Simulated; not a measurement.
# C₂H₅BO₂: single points with varied inputs, part 2 of 2

Gaussian basis; the settings change from run to run. Earlier steps stand in the parts before.

### Step 6. wB97M-V/cc-pVDZ

Set apart from the defaults: atoms shaken by 0.03 Å.

in.yaml

```yaml
crystal:
  periodic: [false, false, false]
  atoms:
    - {symbol: C, position_ang: [-0.807588, 0.449264, 1.439561]}
    - {symbol: O, position_ang: [-0.503187, 0.328418, 0.065038]}
    - {symbol: B, position_ang: [0.530502, -0.320315, -0.348769]}
    - {symbol: C, position_ang: [0.844664, -0.421937, -1.854724]}
    - {symbol: O, position_ang: [1.756564, -0.962397, -2.359942]}
    - {symbol: H, position_ang: [-1.890393, 0.082361, 1.531597]}
    - {symbol: H, position_ang: [-0.209922, -0.028291, 2.069943]}
    - {symbol: H, position_ang: [-0.863305, 1.567607, 1.695028]}
    - {symbol: H, position_ang: [1.270668, -0.904362, 0.489406]}
    - {symbol: H, position_ang: [0.118096, 0.129091, -2.580238]}
basis:
  gaussian: {orbitals: cc-pVDZ}
hamiltonian: {xc: {name: wB97M-V}}
```

Command:

```sh
$ dft run in.yaml --threads 2 --pin off --events-out ev --progress --plain --max-ram 4352MiB
```

Standard output:

```text
Functional definition: wB97M-V
  name "wB97M-V"
  cite "Mardirossian & Head-Gordon, J. Chem. Phys. 144, 214110 (2016) doi:10.1063/1.4952647"
  cite "Becke, J. Chem. Phys. 107, 8554 (1997) doi:10.1063/1.475007"
  cite "Vydrov & Van Voorhis, J. Chem. Phys. 133, 244103 (2010) doi:10.1063/1.3521275"
  # Of w^i u^j: cxij and so on, Table III.
  parameter omega = 0.3/bohr
  parameter cx = 0.15
  parameter cx01 = 1.007
  parameter cx10 = 0.259
  parameter css00 = 0.443
  parameter css04 = -1.437
  parameter css10 = -4.535
  parameter css20 = -3.390
  parameter css43 = 4.278
  parameter cos00 = 1.000
  parameter cos10 = 1.358
  parameter cos20 = 2.924
  parameter cos21 = -8.812
  parameter cos60 = -1.390
  parameter cos61 = 9.142
  parameter b = 6.0
  parameter c = 0.01
  gx(w, u) = 1 - cx + cx01*u + cx10*w
  gss(w, u) = css00 + css04*u^4 + css10*w + css20*w^2 + css43*w^4*u^3
  gos(w, u) = cos00 + cos10*w + (cos20 + cos21*u)*w^2 + (cos60 + cos61*u)*w^6
  exchange = spin_sum(e_x_unif_sr(omega)*gx(b97_w, b97_u_x)) + cx*exact_x_sr(omega) + exact_x_lr(omega)
  correlation = spin_sum(e_c_pw_mod_same_spin*gss(b97_w, b97_u_same))
      + integral(e_c_pw_mod_opposite_spin*gos(b97_w_opposite, b97_u_opposite)) + vv10(b, c)
1074 factors; their error is unknown
274 factors; integrals over basis functions are off by at most 8.0e-6 eV
mean field evaluation 1: about -6919.4603 eV, gradient 4.3e1 eV
mean field evaluation 2: about -6919.0092 eV, gradient 4.9e1 eV
mean field evaluation 4: about -6922.9806 eV, gradient 2.2e0 eV
mean field evaluation 8: about -6922.9913 eV, gradient 5.2e-2 eV
mean field evaluation 16: about -6922.9534 eV, gradient 1.2e-4 eV
mean field -6922.95342075 eV, -254.4138456661 hartree, gradient 6.3e-5 eV, S^2 0.000000; 0 other end points of the search recorded, 0 dependent functions left out
reference -6922.95345900 eV, -254.4138470720 hartree; 19, 19 occupied and 76, 76 virtual orbitals, 1074 factors
Total energy: -6922.95345900 eV, -254.4138470720 hartree
```

Run time: 6 s. Hardware: 2 threads of Arm Neoverse V1, shared host.

### Step 7. wB97/def2-mTZVPP

This run has atoms shaken by 0.15 Å.

in.yaml

```yaml
crystal:
  periodic: [false, false, false]
  atoms:
    - {symbol: C, position_ang: [-0.923552, 0.642571, 1.516331]}
    - {symbol: O, position_ang: [-0.454623, 0.384608, 0.049272]}
    - {symbol: B, position_ang: [0.716261, -0.556679, -0.528929]}
    - {symbol: C, position_ang: [0.693180, -0.367302, -1.981087]}
    - {symbol: O, position_ang: [1.859150, -0.939660, -2.142826]}
    - {symbol: H, position_ang: [-1.886096, 0.281689, 1.899871]}
    - {symbol: H, position_ang: [-0.273146, -0.051593, 1.942471]}
    - {symbol: H, position_ang: [-0.845325, 1.360513, 1.672217]}
    - {symbol: H, position_ang: [1.356229, -0.820023, 0.271630]}
    - {symbol: H, position_ang: [0.338726, 0.353902, -2.704027]}
basis:
  gaussian: {orbitals: def2-mTZVPP}
hamiltonian: {xc: {name: wB97}}
output: {forces: true}
```

Launched as before.

Standard output:

```text
Functional definition: wB97
  name "wB97"
  cite "Chai & Head-Gordon, J. Chem. Phys. 128, 084106 (2008) doi:10.1063/1.2834918"
  cite "Becke, J. Chem. Phys. 107, 8554 (1997) doi:10.1063/1.475007"
  parameter omega = 0.4/bohr
  parameter cx1 = 1.13116
  parameter cx2 = -2.74915
  parameter cx3 = 12.0900
  parameter cx4 = -5.71642
  parameter css1 = -2.55352
  parameter css2 = 11.8926
  parameter css3 = -26.9452
  parameter css4 = 17.0927
  parameter cos1 = 3.99051
  parameter cos2 = -17.0066
  parameter cos3 = 1.07292
  parameter cos4 = 8.88211
  # The coefficients of nought are those of the uniform gas.
  exchange = spin_sum(e_x_unif_sr(omega)*poly(b97_u_x, 1, cx1, cx2, cx3, cx4)) + exact_x_lr(omega)
  correlation = spin_sum(e_c_pw_same_spin*poly(b97_u_same, 1, css1, css2, css3, css4))
      + integral(e_c_pw_opposite_spin*poly(b97_u_opposite, 1, cos1, cos2, cos3, cos4))
1134 factors; their error is unknown
415 factors; integrals over basis functions are off by at most 2.2e-5 eV
mean field evaluation 1: about -6913.6641 eV, gradient 5.4e1 eV
mean field evaluation 2: about -6911.1541 eV, gradient 7.0e1 eV
mean field evaluation 4: about -6919.0532 eV, gradient 2.0e0 eV
mean field evaluation 8: about -6919.0458 eV, gradient 2.5e-1 eV
mean field evaluation 16: about -6919.0461 eV, gradient 1.8e-4 eV
mean field -6919.04606437 eV, -254.2702529677 hartree, gradient 7.0e-5 eV, S^2 0.000000; 0 other end points of the search recorded, 0 dependent functions left out
the calculation of the forces begins
reference -6919.04605417 eV, -254.2702525929 hartree; 19, 19 occupied and 111, 111 virtual orbitals, 1134 factors
Total energy: -6919.04605417 eV, -254.2702525929 hartree
Atom 0 at    -0.923552     0.642571     1.516331 Å, force    -2.896839   -36.885462   -10.237430 eV/Å
Atom 1 at    -0.454623     0.384608     0.049272 Å, force     0.094811    -1.297530     0.118396 eV/Å
Atom 2 at     0.716261    -0.556679    -0.528929 Å, force    -8.080063     5.216299     2.649989 eV/Å
Atom 3 at     0.693180    -0.367302    -1.981087 Å, force     6.050988    -2.165960    -1.607710 eV/Å
Atom 4 at     1.859150    -0.939660    -2.142826 Å, force    -3.143237     1.669193    -1.518714 eV/Å
Atom 5 at    -1.886096     0.281689     1.899871 Å, force    -0.449935    -0.062982    -1.470551 eV/Å
Atom 6 at    -0.273146    -0.051593     1.942471 Å, force     1.471409    -0.381858     1.883456 eV/Å
Atom 7 at    -0.845325     1.360513     1.672217 Å, force     4.574869    36.184066     7.713740 eV/Å
Atom 8 at     1.356229    -0.820023     0.271630 Å, force     3.054241    -2.139430     2.957838 eV/Å
Atom 9 at     0.338726     0.353902    -2.704027 Å, force    -0.676245    -0.136334    -0.489014 eV/Å
Dipole moment:    -0.277465     0.080318     0.245698 e Å
```

Wall time 4.9 s (2 threads of Arm Neoverse V1, shared host).

Largest force 38.389 eV/Å, dipole 1.82 D.

### Step 8. r2SCAN/STO-3G

This run has charge +1, multiplicity 2, finite nuclei, D3(BJ) dispersion.

in.yaml

```yaml
crystal:
  periodic: [false, false, false]
  atoms:
    - {symbol: C, position_ang: [-0.887580, 0.490610, 1.419360]}
    - {symbol: O, position_ang: [-0.518408, 0.354769, 0.059461]}
    - {symbol: B, position_ang: [0.547421, -0.349047, -0.332978]}
    - {symbol: C, position_ang: [0.812208, -0.393974, -1.909259]}
    - {symbol: O, position_ang: [1.741152, -0.995153, -2.396717]}
    - {symbol: H, position_ang: [-1.896249, 0.094945, 1.548009]}
    - {symbol: H, position_ang: [-0.194641, -0.045510, 2.072256]}
    - {symbol: H, position_ang: [-0.889922, 1.551194, 1.675608]}
    - {symbol: H, position_ang: [1.262900, -0.913255, 0.446581]}
    - {symbol: H, position_ang: [0.106319, 0.154218, -2.579420]}
basis:
  gaussian: {orbitals: STO-3G, nuclear_model: gaussian}
total_charge: 1
magnetization: {spin_polarized: true, initial_magnetization: 1}
hamiltonian: {xc: {name: r2SCAN}, dispersion: d3bj}
```

Same command.

Standard output:

```text
Warning: the engine holds no damping parameters fitted to this dispersion correction and functional, so the run takes those fitted to r2scan beside the three-body term, which d3bj leaves out (hamiltonian.dispersion, under Limitations)
Functional definition: r2SCAN
  name "r2SCAN"
  cite "Furness, Kaplan, Ning, Perdew & Sun, J. Phys. Chem. Lett. 11, 8208 (2020) doi:10.1021/acs.jpclett.0c02405"
  cite "Furness, Kaplan, Ning, Perdew & Sun, J. Phys. Chem. Lett. 11, 9248 (2020) doi:10.1021/acs.jpclett.0c03077"
  parent r2scan
  parameter k0 = 0.174
  parameter k1 = 0.065
  parameter a1 = 4.9479
  exchange = r2scan_x(k0 = k0, k1 = k1, a1 = a1)
  correlation = r2scan_c
422 factors; integrals over basis functions are off by at most 7.8e-5 eV
mean field evaluation 1: about -6823.4838 eV, gradient 1.6e1 eV
mean field evaluation 2: about -6748.5092 eV, gradient 9.7e1 eV
mean field evaluation 4: about -6824.6797 eV, gradient 1.0e1 eV
mean field evaluation 8: about -6825.2246 eV, gradient 2.8e-1 eV
mean field evaluation 16: about -6825.2258 eV, gradient 6.0e-4 eV
mean field -6825.22575788 eV, -250.8224202978 hartree, gradient 1.5e-5 eV, S^2 0.759389; 2 other end points of the search recorded, 0 dependent functions left out
reference -6825.22576404 eV, -250.8224205243 hartree; 19, 18 occupied and 11, 12 virtual orbitals, 422 factors
Total energy: -6825.26827072 eV, -250.8239826159 hartree
```

It took 2.8 s on 2 threads of Arm Neoverse V1, shared host.

⟨S²⟩ 0.759.

### Step 9. HF/aug-pcseg-2

Options: atoms shaken by 0.03 Å, a grid of angular degree 11.

in.yaml

```yaml
crystal:
  periodic: [false, false, false]
  atoms:
    - {symbol: C, position_ang: [-0.916986, 0.505419, 1.437654]}
    - {symbol: O, position_ang: [-0.519404, 0.357886, 0.045811]}
    - {symbol: B, position_ang: [0.549595, -0.309766, -0.367274]}
    - {symbol: C, position_ang: [0.786004, -0.368506, -1.877570]}
    - {symbol: O, position_ang: [1.740036, -0.998885, -2.374702]}
    - {symbol: H, position_ang: [-1.864201, 0.086004, 1.526550]}
    - {symbol: H, position_ang: [-0.180877, -0.041234, 2.060813]}
    - {symbol: H, position_ang: [-0.883596, 1.570645, 1.676736]}
    - {symbol: H, position_ang: [1.274979, -0.899177, 0.462004]}
    - {symbol: H, position_ang: [0.131358, 0.145541, -2.598070]}
basis:
  gaussian: {orbitals: aug-pcseg-2, final_grid: {core_spheres: 5, valence_spheres: 4, degree: 11}}
hamiltonian: {xc: {name: HF}}
output: {forces: true}
```

Same command.

Standard output:

```text
Functional definition: HF
  name "HF"
  cite "Fock, Z. Phys. 61, 126 (1930) doi:10.1007/BF01340294"
  parent pbe
  exchange = exact_x
  correlation = 0
1566 factors; their error is unknown
mean field evaluation 1: about -6884.6949 eV, gradient 4.2e1 eV
mean field evaluation 2: about -6887.0994 eV, gradient 2.9e1 eV
mean field evaluation 4: about -6888.4825 eV, gradient 1.8e0 eV
mean field evaluation 8: about -6888.4917 eV, gradient 1.2e-1 eV
mean field evaluation 16: about -6884.8313 eV, gradient 4.1e1 eV
mean field -6888.61558587 eV, -253.1519535096 hartree, gradient 1.3e-5 eV, S^2 0.000000; 0 other end points of the search recorded, 0 dependent functions left out
the calculation of the forces begins
reference -6888.61558587 eV, -253.1519535096 hartree; 19, 19 occupied and 326, 326 virtual orbitals, 1566 factors
Total energy: -6888.61558587 eV, -253.1519535096 hartree
Atom 0 at    -0.916986     0.505419     1.437654 Å, force     2.932904     0.150165    -1.106555 eV/Å
Atom 1 at    -0.519404     0.357886     0.045811 Å, force    -0.417795     0.337390     1.089424 eV/Å
Atom 2 at     0.549595    -0.309766    -0.367274 Å, force     0.009062    -0.571335     3.083482 eV/Å
Atom 3 at     0.786004    -0.368506    -1.877570 Å, force     3.709691    -2.115519    -4.270899 eV/Å
Atom 4 at     1.740036    -0.998885    -2.374702 Å, force    -3.227044     2.087143     1.892543 eV/Å
Atom 5 at    -1.864201     0.086004     1.526550 Å, force    -1.439140    -0.384591     0.296548 eV/Å
Atom 6 at    -0.180877    -0.041234     2.060813 Å, force    -0.772523     0.510102    -0.343620 eV/Å
Atom 7 at    -0.883596     1.570645     1.676736 Å, force    -0.250953    -0.540228    -0.059887 eV/Å
Atom 8 at     1.274979    -0.899177     0.462004 Å, force    -0.551668     0.598346    -1.012122 eV/Å
Atom 9 at     0.131358     0.145541    -2.598070 Å, force     0.007468    -0.071472     0.431085 eV/Å
Dipole moment:    -0.553244     0.339706     0.649507 e Å
```

It took 9.5 s on 2 threads of Arm Neoverse V1, shared host; peak memory 1.2 GiB.

Largest force 6.040 eV/Å, dipole 4.41 D.

### Step 10. All runs side by side

```csv
level,charge,multiplicity,geometry,functions,energy (eV),time
rPW86-PBE/cc-pVTZ-DK,0,1,relaxed,220,-6946.847,32 s
wB97M-V/def2-SVPD,-1,2,shaken,146,-6916.005,2.4 min
HSE06/def2-TZVP,0,1,scaled,185,-6917.326,3.2 s
PBE/cc-pVDZ,0,1,"relaxed, point charge",95,-6918.188,1.1 s
wB97M-V/cc-pVDZ,0,1,shaken,95,-6922.953,6 s
wB97/def2-mTZVPP,0,1,shaken,130,-6919.046,4.9 s
r2SCAN/STO-3G,1,2,relaxed,30,-6825.268,2.8 s
HF/aug-pcseg-2,0,1,shaken,345,-6888.616,9.5 s
```

### Step 11. Summary of results

The summary covers parts 1 to 2.

| quantity | value |
| --- | --- |
| runs | 8 |
| quickest | PBE/cc-pVDZ, 1.1 s |
| slowest | wB97M-V/def2-SVPD, 2.4 min |

The runs differ in state or geometry as well as level, so their energies can't be set against each other. wB97M-V/def2-SVPD took 127 times as long as PBE/cc-pVDZ. The jobs differ in tasks and options as well as level. At the PBE0-D4/def2-TZVP geometry and in the same state, runs without warnings or point charges leave forces up to 1.32 eV/Å (rPW86-PBE/cc-pVTZ-DK), against 38.4 eV/Å where the atoms were moved.
